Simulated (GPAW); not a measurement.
The system is Si.

```
Si
1.0
     0.00000    2.72185    2.72185
     2.72185    0.00000    2.72185
     2.72185    2.72185    0.00000
Si
2
Direct
  0.50000 0.50000 0.50000
  0.75000 0.75000 0.75000
```

* Program: GPAW 26.7.0
* Task: relaxation of cell and atoms
* Functional: revPBE
* Potentials or basis: the program's PAW data sets (release 1.2.1) made for this functional
* Cutoff: 600 eV
* Basis: pw
* k mesh: 8 × 8 × 8
* Occupations: fermi-dirac, width 0.05 eV
* Spin: no spin polarisation

At the start: pressure 2.8 GPa; volume 20.16 Å³/atom.

Question: Where does the relaxation end?

Answer: Over 3 steps the energy falls by 5.3 meV/atom and the volume is 20.77 Å³/atom (+3.0 %); space group Fd-3m (No. 227, to 0.05 Å).

Step by step:
```
step  energy change (eV)  largest force (eV/Å)  pressure (GPa)  volume (Å³)
   1              0.0000                0.0000            2.80        40.33
   2             -0.0047                0.0000            2.07        40.64
   3             -0.0107                0.0000            0.07        41.55
```

Final structure:
```cif
data_structure
_symmetry_space_group_name_H-M 'P 1'
_symmetry_Int_Tables_number 1
_cell_length_a 3.8876
_cell_length_b 3.8876
_cell_length_c 3.8876
_cell_angle_alpha 60.000
_cell_angle_beta 60.000
_cell_angle_gamma 60.000
_cell_volume 41.55
loop_
_atom_site_label
_atom_site_type_symbol
_atom_site_fract_x
_atom_site_fract_y
_atom_site_fract_z
_atom_site_occupancy
Si1 Si 0.50000 0.50000 0.50000 1
Si2 Si 0.75000 0.75000 0.75000 1
```

Caveat: the real-space grid changes only in steps as the cell moves.

The revPBE cell relaxation behind this (2 atoms in its input) took 28 s of wall time on one thread of Arm Neoverse V1. The host was shared, so the time is rough.
